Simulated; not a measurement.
**Cs2YAuI6: a frozen normal mode**

This session takes Cs2YAuI6 and sets out to trace the energy along mode 1.

Computed with an electronic-structure code (DFT PBEsol, scalar-relativistic, plane waves, PAW, unless a step's input says otherwise).

2 further runs of the same task are left out: 2 that didn't finish.

### 1 The structure to begin with

The structure is cubic, space group Fm-3m (No. 225). Conventional cell: a = 11.857 Å, b = 11.857 Å, c = 11.857 Å, α = 90.00°, β = 90.00°, γ = 90.00°. Cs (site symmetry -43m) is surrounded by 12 I at 4.19 Å. Y (site symmetry m-3m) has 6 I at 2.99 Å as nearest neighbours. Au (site symmetry m-3m) has 6 I at 2.94 Å as nearest neighbours. Around I (site symmetry 4mm) lie 1 Au at 2.94 Å and 1 Y at 2.99 Å and 4 Cs at 4.19 Å.

As a file:

```cif
data_structure
_symmetry_space_group_name_H-M 'Fm-3m'
_symmetry_Int_Tables_number 225
_cell_length_a 11.8572
_cell_length_b 11.8572
_cell_length_c 11.8572
_cell_angle_alpha 90.000
_cell_angle_beta 90.000
_cell_angle_gamma 90.000
_cell_volume 1667.05
loop_
_atom_site_label
_atom_site_type_symbol
_atom_site_symmetry_multiplicity
_atom_site_Wyckoff_symbol
_atom_site_fract_x
_atom_site_fract_y
_atom_site_fract_z
_atom_site_occupancy
Cs1 Cs 8 c 0.25000 0.25000 0.75000 1
Y1 Y 4 a 0.00000 0.00000 0.00000 1
Au1 Au 4 b 0.50000 0.00000 0.00000 1
I1 I 24 e 0.25193 0.00000 0.00000 1
```

It goes back to an entry of the Materials Project, which need not be the stable form.

This cell was relaxed beforehand with the same method: volume 41.68 Å³/atom, gap on the mesh 1.11 eV.

### 2 The reference cell

The reference gives a free energy of -72578.7897 eV, pressure 0.00 GPa, largest force 0.002 eV/Å and gap on the mesh 1.11 eV. It was computed beforehand with the settings of the runs below.

### 3 The scan: a frozen normal mode

Mode 1 of the phonon run on this cell, counted from the lowest, is frozen in: each atom moves by x times its row below, so x is the largest displacement.

```
atom      ux     uy      uz
 Cs1   0.000  0.000   0.000
 Cs2   0.000  0.000   0.000
  Y3   0.000  0.000   0.000
 Au4   0.000  0.000   0.000
  I5   0.000  0.000  -1.000
  I6   1.000  0.000   0.000
  I7   0.000  0.000   1.000
  I8   0.000  0.000   0.000
  I9   0.000  0.000   0.000
 I10  -1.000  0.000   0.000
```

### 4 Point x = -0.400 Å

input.yaml reads:

```yaml
crystal:
  lattice:
    - [0.0, 5.9286145131, 5.9286145131]
    - [5.9286145131, 0.0, 5.9286145131]
    - [5.9286145131, 5.9286145131, 0.0]
  atoms:
    - { symbol: Cs, position: [0.75, 0.75, 0.75] }
    - { symbol: Cs, position: [0.25, 0.25, 0.25] }
    - { symbol: "Y", position: [0.0, 0.0, 0.0] }
    - { symbol: Au, position: [0.5, 0.5, 0.5] }
    - { symbol: I, position: [0.7818068584, 0.2856625308, 0.2181931416] }
    - { symbol: I, position: [0.2856625308, 0.2181931416, 0.7143374692] }
    - { symbol: I, position: [0.2181931416, 0.7143374692, 0.7818068584] }
    - { symbol: I, position: [0.2519278362, 0.7480721638, 0.2519278362] }
    - { symbol: I, position: [0.7480721638, 0.2519278362, 0.7480721638] }
    - { symbol: I, position: [0.7143374692, 0.7818068584, 0.2856625308] }
basis:
  ecutwfc: 420
kpoints:
  mp_grid: { grid: [4, 4, 4] }
hamiltonian:
  xc: pbesol
scf:
  occupations: { method: gaussian, width: 0.05 }
output:
  forces: true
  stress: true
  eigenvalues: true
```

Run with:

```sh
$ dft run input.yaml --threads 2 --pin off --max-ram 5120MiB --backend cpu --events-out ev --progress --plain --runs-dir out
```

What it wrote (excerpt; [...] marks lines left out):

```text
Warning: RAYON_NUM_THREADS=2 ignored (pool sized by the plan → 2); use --threads N
[...]
Pseudopotentials: kind: paw
Pseudopotential: Cs, paw, valence charge 9, recommended cutoff 420 eV (normal), Cs.paw
Pseudopotential: Y, paw, valence charge 11, recommended cutoff 420 eV (normal), Y.paw
Pseudopotential: Au, paw, valence charge 19, recommended cutoff 420 eV (normal), Au.paw
Pseudopotential: I, paw, valence charge 17, recommended cutoff 420 eV (normal), I.paw
Functional definition: PBEsol
[...]
Crystal: 10 atoms, lattice volume = 416.763 Å³
Basis set: ecut = 420 eV, 8099 PW (Γ), exchange–correlation on 120×120×120 points (8 copies of the dense FFT grid, shifted against one another)
Bands: 90, of which v1, the nominal top of the filled ones, is band 75 counted from 1 (74 counted from 0)
Symmetry: 8 space group operations
Space group: I4/m (ITA 87), of the structure as read, at distance tolerance 7.5e-5 Å
k-points: 14 of 64
[...]
SCF iter   1: F=—  HF=-72578.825845 eV  |F-HF|=—  |Δ(HF+E_count)|=         —  Δρ=2.05e-3  dr2=1.76e-2  ethr=1.77e-3  ⟨swp⟩=8.1  Hψ=5369  notcnv=0  defer=21
[...]
SCF iter   7: F=-72578.824946 eV  HF=-72578.824946 eV  |F-HF|=1.51e-8  |Δ(HF+E_count)|=   3.15e-7  Δρ=2.56e-6  dr2=5.00e-8  ethr=6.67e-11  ⟨swp⟩=13.3  Hψ=5529  notcnv=0
[...]
SCF converged after 7 iterations
Free energy (F): -72578.824946 eV
[...]
E sigma→0 (E₀):  -72578.824946 eV
Fermi energy:    6.189714 eV
[...]
--- Forces (eV/Å), atoms counted from 1 ---
  atom   1  Cs     0.00000000     0.00000000     0.00000000
  atom   2  Cs     0.00000000     0.00000000    -0.00000000
  atom   3  Y     -0.00000000     0.00000000     0.00000000
  atom   4  Au     0.00000000     0.00000000    -0.00000000
  atom   5  I     -0.04981946     0.00000000     0.00910116
  atom   6  I     -0.00910116     0.00000000    -0.04981946
  atom   7  I      0.04981946    -0.00000000    -0.00910116
  atom   8  I      0.00000000     0.00251830     0.00000000
[...]
--- Stress (GPa, compression-positive) ---
       -0.371808       0.000000       0.000000
        0.000000       0.136603       0.000000
       -0.000000       0.000000      -0.371808
  P = ⅓ Tr σ = -0.2023 GPa (-2.023 kbar)
--- Band table (eV; the first three rows and the last of 14) ---
[...]
```

Run time: 16 s. Hardware: 2 threads of Arm Neoverse V1, shared host; peak memory 1 GiB.

### 5 x = 0.300 Å

input.yaml reads:

```yaml
crystal:
  lattice:
    - [0.0, 5.9286145131, 5.9286145131]
    - [5.9286145131, 0.0, 5.9286145131]
    - [5.9286145131, 5.9286145131, 0.0]
  atoms:
    - { symbol: Cs, position: [0.75, 0.75, 0.75] }
    - { symbol: Cs, position: [0.25, 0.25, 0.25] }
    - { symbol: "Y", position: [0.0, 0.0, 0.0] }
    - { symbol: Au, position: [0.5, 0.5, 0.5] }
    - { symbol: I, position: [0.7227711429, 0.2266268153, 0.2772288571] }
    - { symbol: I, position: [0.2266268153, 0.2772288571, 0.7733731847] }
    - { symbol: I, position: [0.2772288571, 0.7733731847, 0.7227711429] }
    - { symbol: I, position: [0.2519278362, 0.7480721638, 0.2519278362] }
    - { symbol: I, position: [0.7480721638, 0.2519278362, 0.7480721638] }
    - { symbol: I, position: [0.7733731847, 0.7227711429, 0.2266268153] }
basis:
  ecutwfc: 420
kpoints:
  mp_grid: { grid: [4, 4, 4] }
hamiltonian:
  xc: pbesol
scf:
  occupations: { method: gaussian, width: 0.05 }
output:
  forces: true
  stress: true
  eigenvalues: true
  write_density: true
  write_potential: true
  elf: true
  volumetric_format: npy
```

Run with:

```sh
$ dft run input.yaml --threads 2 --pin off --max-ram 5120MiB --backend cpu --events-out ev --progress --plain --runs-dir out
```

What it wrote (excerpt; [...] marks lines left out):

```text
Warning: RAYON_NUM_THREADS=2 ignored (pool sized by the plan → 2); use --threads N
[...]
[... 6 set-up lines as earlier in the session ...]
[...]
Crystal: 10 atoms, lattice volume = 416.763 Å³
Basis set: ecut = 420 eV, 8099 PW (Γ), exchange–correlation on 120×120×120 points (8 copies of the dense FFT grid, shifted against one another)
Bands: 90, of which v1, the nominal top of the filled ones, is band 75 counted from 1 (74 counted from 0)
[... 1 set-up line as earlier in the session ...]
[...]
SCF iter   7: F=-72578.816606 eV  HF=-72578.816606 eV  |F-HF|=2.68e-8  |Δ(HF+E_count)|=   3.44e-7  Δρ=2.80e-6  dr2=5.78e-8  ethr=6.67e-11  ⟨swp⟩=19.8  Hψ=10734  notcnv=0
[...]
SCF converged after 7 iterations
Free energy (F): -72578.816606 eV
[...]
E sigma→0 (E₀):  -72578.816606 eV
Fermi energy:    6.185162 eV
[...]
--- Forces (eV/Å), atoms counted from 1 ---
  atom   1  Cs    -0.00000000     0.00000000     0.00000000
  atom   2  Cs     0.00000000     0.00000000     0.00000000
  atom   3  Y      0.00000000     0.00000000    -0.00000000
  atom   4  Au     0.00000000     0.00000000    -0.00000000
  atom   5  I     -0.02864934     0.00000000    -0.02924096
  atom   6  I      0.02924096     0.00000000    -0.02864934
  atom   7  I      0.02864934     0.00000000     0.02924096
  atom   8  I     -0.00000000    -0.00023081     0.00000000
[...]
--- Stress (GPa, compression-positive) ---
       -0.218030       0.000000       0.000000
        0.000000       0.070708       0.000000
       -0.000000       0.000000      -0.218030
  P = ⅓ Tr σ = -0.1218 GPa (-1.218 kbar)
--- Band table (eV; the first three rows and the last of 14) ---
[...]
```

Wall time 25 s (2 threads of Arm Neoverse V1, shared host); peak memory 1 GiB.

Axes a, b and c in the maps are those of this run's conventional cell (a, b, c = 8.384, 8.384, 11.857 Å).

Density in a lattice plane of the grid's cell (edges 8.38 and 11.86 Å, at 0.000 of the third edge), which holds Cs and Y and Au and I.

Ten even steps from '0' (0.00 e/Å³) to '9' (18.27 e/Å³):
```
1000000000000000
0000000000000000
0000000000000000
1000000000000000
9300000000000003
2000000000000000
0000000000000000
0000000000000000
3100000000000001
8300000000000003
3100000000000001
0000000000000000
0000000000000000
2000000000000000
9300000000000003
1000000000000000
0000000000000000
0000000000000000
1000000000000000
1100000000000001
```
Columns run along the first of these edges and rows up along the second, over one cell in 16 and 20 even steps from the bottom left corner. Atoms in the plane (fractional): Cs at (0.50, 0.25), Cs at (0.50, 0.75), Y at (0.00, 0.00), Au at (0.00, 0.50), I at (0.00, 0.25), I at (0.00, 0.75).

ELF in the same plane.

Ten even steps from '0' (0.01) to '9' (0.88):
```
9810110000011018
2100000010000001
8862003898300168
5686019979910686
6488039505930884
4686029979920686
6641003898300146
2210000010000012
6521000000000125
8631011000110136
6521000000000125
2210000010000012
6641003898300146
4686029979920686
6488039505930884
5686019979910686
8861003898300268
2100000010000001
9810110000011018
3940111000111049
```
Columns run along the first of these edges and rows up along the second, over one cell in 16 and 20 even steps from the bottom left corner. Atoms in the plane (fractional): Cs at (0.50, 0.25), Cs at (0.50, 0.75), Y at (0.00, 0.00), Au at (0.00, 0.50), I at (0.00, 0.25), I at (0.00, 0.75).

Both are smooth fields of the valence electrons: close to the nuclei they are not physical.

The highest ELF values outside the cores: 0.81 beside I, off the lines to its neighbours, 1.4 Å from I.

### 6 Changed: ecutwfc 250 eV, occupations.method fermi_dirac, occupations.width 0.1, lower_state_search light

Edit input.yaml of step 5 so:

```diff
@@ -17,3 +17,3 @@
 basis:
-  ecutwfc: 420
+  ecutwfc: "250 eV"
 kpoints:
@@ -23,10 +23,7 @@
 scf:
-  occupations: { method: gaussian, width: 0.05 }
+  occupations: { method: fermi_dirac, width: 0.1 }
+  lower_state_search: light
 output:
   forces: true
+  eigenvalues: true
   stress: true
-  eigenvalues: true
-  write_density: true
-  write_potential: true
-  elf: true
-  volumetric_format: npy
```

Run with:

```sh
$ dft run input.yaml --threads 2 --pin off --max-ram 5120MiB --backend cpu --events-out ev --progress --plain --runs-dir out
```

What it wrote (excerpt; [...] marks lines left out):

```text
Warning: basis.ecutwfc = 250 eV is below the records' recommended 420 eV, and the density's cutoff is lower with it unless basis.ecutrho_ratio is high enough to keep the records' density cutoff: compare with a run at a higher cutoff
Warning: RAYON_NUM_THREADS=2 ignored (pool sized by the plan → 2); use --threads N
[...]
[... 6 set-up lines as earlier in the session ...]
[...]
Crystal: 10 atoms, lattice volume = 416.763 Å³
Basis set: ecut = 250 eV, 3719 PW (Γ), exchange–correlation on 90×90×90 points (8 copies of the dense FFT grid, shifted against one another)
[...]
SCF iter   8: F=-72571.759637 eV  HF=-72571.759637 eV  |F-HF|=7.77e-9  |Δ(HF+E_count)|=   4.49e-8  Δρ=1.31e-6  dr2=1.98e-8  ethr=6.67e-11  ⟨swp⟩=11.7  Hψ=4968  notcnv=0
[...]
SCF converged after 8 iterations
Free energy (F): -72571.759637 eV
[...]
E sigma→0 (E₀):  -72571.759355 eV
Entropy (-TS):   -0.000563 eV (-0.056 meV/atom)
Fermi energy:    6.298946 eV
[...]
--- Forces (eV/Å), atoms counted from 1 ---
  atom   1  Cs     0.00000000     0.00000000     0.00000000
  atom   2  Cs     0.00000000     0.00000000     0.00000000
  atom   3  Y      0.00000000     0.00000000    -0.00000000
  atom   4  Au     0.00000000     0.00000000    -0.00000000
  atom   5  I     -0.06902659     0.00000000    -0.03568910
  atom   6  I      0.03568910     0.00000000    -0.06902659
  atom   7  I      0.06902659     0.00000000     0.03568910
  atom   8  I      0.00000000    -0.04466448     0.00000000
[...]
--- Stress (GPa, compression-positive) ---
       -0.139389       0.000000       0.000000
       -0.000000       0.165839       0.000000
       -0.000000       0.000000      -0.139389
  P = ⅓ Tr σ = -0.0376 GPa (-0.376 kbar)
--- Band table (eV; the first three rows and the last of 14) ---
[...]
```

Run time: 9.8 s. Hardware: 2 threads of Arm Neoverse V1, shared host; peak memory 0.67 GiB.

```tsv
run	ending	energy change	pressure (GPa)	gap (eV)	force (eV/Å)	cycles	time
step 5	converged	0	-0.1	1.20	0.04	7	25 s
variant	converged	+705.7 meV/atom (σ→0)	0.0	1.23	0.08	8	9.8 s
```

The log warns that the cutoff is under what these potentials recommend, so the shift holds truncation error.

### 7 x = -0.200 Å

input.yaml reads:

```yaml
crystal:
  lattice:
    - [0.0, 5.9286145131, 5.9286145131]
    - [5.9286145131, 0.0, 5.9286145131]
    - [5.9286145131, 5.9286145131, 0.0]
  atoms:
    - { symbol: Cs, position: [0.75, 0.75, 0.75] }
    - { symbol: Cs, position: [0.25, 0.25, 0.25] }
    - { symbol: "Y", position: [0.0, 0.0, 0.0] }
    - { symbol: Au, position: [0.5, 0.5, 0.5] }
    - { symbol: I, position: [0.7649395111, 0.2687951835, 0.2350604889] }
    - { symbol: I, position: [0.2687951835, 0.2350604889, 0.7312048165] }
    - { symbol: I, position: [0.2350604889, 0.7312048165, 0.7649395111] }
    - { symbol: I, position: [0.2519278362, 0.7480721638, 0.2519278362] }
    - { symbol: I, position: [0.7480721638, 0.2519278362, 0.7480721638] }
    - { symbol: I, position: [0.7312048165, 0.7649395111, 0.2687951835] }
basis:
  ecutwfc: 420
kpoints:
  mp_grid: { grid: [4, 4, 4] }
hamiltonian:
  xc: pbesol
scf:
  occupations: { method: gaussian, width: 0.05 }
output:
  forces: true
  stress: true
  eigenvalues: true
```

Run with:

```sh
$ dft run input.yaml --threads 2 --pin off --max-ram 5120MiB --backend cpu --events-out ev --progress --plain --runs-dir out
```

What it wrote (excerpt; [...] marks lines left out):

```text
[...]
SCF converged after 7 iterations
Free energy (F): -72578.804019 eV
[...]
E sigma→0 (E₀):  -72578.804019 eV
Fermi energy:    6.176904 eV
[...]
--- Forces (eV/Å), atoms counted from 1 ---
  atom   1  Cs     0.00000000     0.00000000     0.00000000
  atom   2  Cs     0.00000000     0.00000000    -0.00000000
  atom   3  Y     -0.00000000     0.00000000     0.00000000
  atom   4  Au     0.00000000     0.00000000    -0.00000000
  atom   5  I     -0.01369695     0.00000000     0.03099009
  atom   6  I     -0.03099009     0.00000000    -0.01369695
  atom   7  I      0.01369695     0.00000000    -0.03099009
  atom   8  I     -0.00000000    -0.00149337     0.00000000
[...]
--- Stress (GPa, compression-positive) ---
       -0.101434      -0.000000      -0.000000
        0.000000       0.028040       0.000000
        0.000000       0.000000      -0.101434
  P = ⅓ Tr σ = -0.0583 GPa (-0.583 kbar)
--- Band table (eV; the first three rows and the last of 14) ---
[...]
```

Wall time 16 s (2 threads of Arm Neoverse V1, shared host); peak memory 1 GiB.

### 8 The same system, input altered

Edit input.yaml of step 7 so:

```diff
@@ -22,7 +22,9 @@
   xc: pbesol
+  hubbard: { sites: [{ species: Au, l: f, u_eff: 4.0 }] }
 scf:
   occupations: { method: gaussian, width: 0.05 }
+  max_iter: 80
 output:
   forces: true
+  eigenvalues: true
   stress: true
-  eigenvalues: true
```

Run with:

```sh
$ dft run input.yaml --threads 2 --pin off --max-ram 5120MiB --backend cpu --events-out ev --progress --plain --runs-dir out
```

What it wrote:

```text
Error: inconsistent input (hamiltonian.hubbard.sites[].l, hamiltonian.hubbard.sites[].shell): hamiltonian.hubbard: the Au pseudopotential carries no l=3 pseudo-atomic shell — pick an l its table provides
```

Run time: 0.28 s. Hardware: 2 threads of Arm Neoverse V1, shared host; peak memory 0.1 GiB.

### 9 Why it ended so

The program refused the input before any cycle. It says: «inconsistent input (hamiltonian.hubbard.sites[].l, hamiltonian.hubbard.sites[].shell): hamiltonian.hubbard: the Au pseudopotential carries no l=3 pseudo-atomic shell — pick an l its table provides»

Look at the input: hamiltonian.hubbard.sites is [{species: Au, l: f, u_eff: 4.0}]. 

What to do: delete hamiltonian.hubbard.sites.

### 10 Point x = 0.100 Å

input.yaml reads:

```yaml
crystal:
  lattice:
    - [0.0, 5.9286145131, 5.9286145131]
    - [5.9286145131, 0.0, 5.9286145131]
    - [5.9286145131, 5.9286145131, 0.0]
  atoms:
    - { symbol: Cs, position: [0.75, 0.75, 0.75] }
    - { symbol: Cs, position: [0.25, 0.25, 0.25] }
    - { symbol: "Y", position: [0.0, 0.0, 0.0] }
    - { symbol: Au, position: [0.5, 0.5, 0.5] }
    - { symbol: I, position: [0.7396384902, 0.2434941626, 0.2603615098] }
    - { symbol: I, position: [0.2434941626, 0.2603615098, 0.7565058374] }
    - { symbol: I, position: [0.2603615098, 0.7565058374, 0.7396384902] }
    - { symbol: I, position: [0.2519278362, 0.7480721638, 0.2519278362] }
    - { symbol: I, position: [0.7480721638, 0.2519278362, 0.7480721638] }
    - { symbol: I, position: [0.7565058374, 0.7396384902, 0.2434941626] }
basis:
  ecutwfc: 420
kpoints:
  mp_grid: { grid: [4, 4, 4] }
hamiltonian:
  xc: pbesol
scf:
  occupations: { method: gaussian, width: 0.05 }
output:
  forces: true
  stress: true
  eigenvalues: true
```

Run with:

```sh
$ dft run input.yaml --threads 2 --pin off --max-ram 5120MiB --backend cpu --events-out ev --progress --plain --runs-dir out
```

What it wrote (excerpt; [...] marks lines left out):

```text
[...]
SCF converged after 7 iterations
Free energy (F): -72578.793638 eV
[...]
E sigma→0 (E₀):  -72578.793638 eV
Fermi energy:    6.168792 eV
[...]
--- Forces (eV/Å), atoms counted from 1 ---
  atom   1  Cs     0.00000000     0.00000000    -0.00000000
  atom   2  Cs     0.00000000     0.00000000     0.00000000
  atom   3  Y      0.00000000     0.00000000    -0.00000000
  atom   4  Au     0.00000000     0.00000000    -0.00000000
  atom   5  I     -0.00484255    -0.00000000    -0.01914663
  atom   6  I      0.01914663     0.00000000    -0.00484255
  atom   7  I      0.00484255     0.00000000     0.01914663
  atom   8  I      0.00000000    -0.00187053     0.00000000
[...]
--- Stress (GPa, compression-positive) ---
       -0.028532       0.000000       0.000000
        0.000000       0.004047       0.000000
       -0.000000       0.000000      -0.028532
  P = ⅓ Tr σ = -0.0177 GPa (-0.177 kbar)
--- Band table (eV; the first three rows and the last of 14) ---
[...]
```

Wall time 16 s (2 threads of Arm Neoverse V1, shared host); peak memory 1 GiB.

### 11 At x = 0.350 Å

input.yaml reads:

```yaml
crystal:
  lattice:
    - [0.0, 5.9286145131, 5.9286145131]
    - [5.9286145131, 0.0, 5.9286145131]
    - [5.9286145131, 5.9286145131, 0.0]
  atoms:
    - { symbol: Cs, position: [0.75, 0.75, 0.75] }
    - { symbol: Cs, position: [0.25, 0.25, 0.25] }
    - { symbol: "Y", position: [0.0, 0.0, 0.0] }
    - { symbol: Au, position: [0.5, 0.5, 0.5] }
    - { symbol: I, position: [0.718554306, 0.2224099784, 0.281445694] }
    - { symbol: I, position: [0.2224099784, 0.281445694, 0.7775900216] }
    - { symbol: I, position: [0.281445694, 0.7775900216, 0.718554306] }
    - { symbol: I, position: [0.2519278362, 0.7480721638, 0.2519278362] }
    - { symbol: I, position: [0.7480721638, 0.2519278362, 0.7480721638] }
    - { symbol: I, position: [0.7775900216, 0.718554306, 0.2224099784] }
basis:
  ecutwfc: 420
kpoints:
  mp_grid: { grid: [4, 4, 4] }
hamiltonian:
  xc: pbesol
scf:
  occupations: { method: gaussian, width: 0.05 }
output:
  forces: true
  stress: true
  eigenvalues: true
```

Run with:

```sh
$ dft run input.yaml --threads 2 --pin off --max-ram 5120MiB --backend cpu --events-out ev --progress --plain --runs-dir out
```

What it wrote (excerpt; [...] marks lines left out):

```text
Warning: RAYON_NUM_THREADS=2 ignored (pool sized by the plan → 2); use --threads N
[...]
[... 6 set-up lines as earlier in the session ...]
[...]
Crystal: 10 atoms, lattice volume = 416.763 Å³
Basis set: ecut = 420 eV, 8099 PW (Γ), exchange–correlation on 120×120×120 points (8 copies of the dense FFT grid, shifted against one another)
Bands: 90, of which v1, the nominal top of the filled ones, is band 75 counted from 1 (74 counted from 0)
[... 1 set-up line as earlier in the session ...]
[...]
SCF iter   7: F=-72578.821780 eV  HF=-72578.821780 eV  |F-HF|=2.65e-8  |Δ(HF+E_count)|=   3.93e-7  Δρ=3.04e-6  dr2=6.88e-8  ethr=6.67e-11  ⟨swp⟩=13.7  Hψ=5820  notcnv=0
[...]
SCF converged after 7 iterations
Free energy (F): -72578.821780 eV
[...]
E sigma→0 (E₀):  -72578.821780 eV
Fermi energy:    6.188122 eV
[...]
--- Forces (eV/Å), atoms counted from 1 ---
  atom   1  Cs     0.00000000     0.00000000     0.00000000
  atom   2  Cs     0.00000000     0.00000000     0.00000000
  atom   3  Y      0.00000000     0.00000000    -0.00000000
  atom   4  Au     0.00000000     0.00000000    -0.00000000
  atom   5  I     -0.03843334    -0.00000000    -0.02170865
  atom   6  I      0.02170865     0.00000000    -0.03843334
  atom   7  I      0.03843334    -0.00000000     0.02170865
  atom   8  I     -0.00000000     0.00094837     0.00000000
[...]
--- Stress (GPa, compression-positive) ---
       -0.290775      -0.000000       0.000000
        0.000000       0.100354       0.000000
       -0.000000       0.000000      -0.290775
  P = ⅓ Tr σ = -0.1604 GPa (-1.604 kbar)
--- Band table (eV; the first three rows and the last of 14) ---
[...]
```

Run time: 16 s. Hardware: 2 threads of Arm Neoverse V1, shared host; peak memory 1 GiB.

[end of part 1 of 2]
